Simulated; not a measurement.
CoIr:

```
CELL_PARAMETERS angstrom
2.67464 0.00000 0.00000
-1.33732 2.31631 0.00000
0.00000 0.00000 4.10252
ATOMIC_POSITIONS crystal
Ir 0.66667 0.33333 0.50000
Co 0.00000 0.00000 0.00000
```

The cell comes from a database or a generator and needn't be the stable form of this composition.

```yaml
Program: an electronic-structure code
Task: single point
Functional: PBE
Potentials_or_basis: built-in PAW
Cutoff: "420 eV (not typed: the program's choice for these potentials)"
k_mesh: 11 × 11 × 7
Occupations: fermi-dirac, width 0.05 eV
Spin: collinear spin, ferromagnetic start
Starting_moments: "[0.6, 2.0] μB"
```

On this cell: pressure 5.7 GPa; largest force under 0.003 eV/Å; net moment 1.84 μB per cell; site moments Ir +0.27; Co +1.63 μB; band gap on the k mesh none (metal or under the smearing width).

The same run follows on a disturbed copy (atoms moved at random, drawn with an rms of 0.05 Å):

```xyz
2
Lattice="2.6746 0.0000 0.0000 -1.3373 2.3163 0.0000 0.0000 0.0000 4.1025" Properties=species:S:1:pos:R:3 pbc="T T T"
Ir    1.3242    0.7746    2.0854
Co    0.0137    0.0357    0.0220
```

Problem. What does the disturbed cell give?

Solution. The energy (extrapolated to zero smearing) moves by +2.4 meV/atom; pressure 5.8 GPa; largest force 0.249 eV/Å; net moment 1.85 μB per cell; site moments Ir +0.27; Co +1.63 μB; band gap on the k mesh none (metal or under the smearing width).

Forces in eV/Å, atoms in the order of the input:
```
Ir   0.121  0.142 -0.165
Co  -0.121 -0.142  0.165
```

Stress tensor (GPa, compression positive):
```
 3.82  0.39 -0.05
 0.39  2.86 -0.05
-0.05 -0.05 10.81
```

Of two timed runs behind this (PBE single point; inputs of 2 atoms), the shorter took 6 s of wall time and the longer 41 s, on 2 threads of Arm Neoverse V1. Launch command: `dft run input.yaml --threads 2 --pin off --max-ram 5120MiB --backend cpu --events-out ev --progress --plain --runs-dir out`. The hosts were shared with other jobs. The program was a development build.
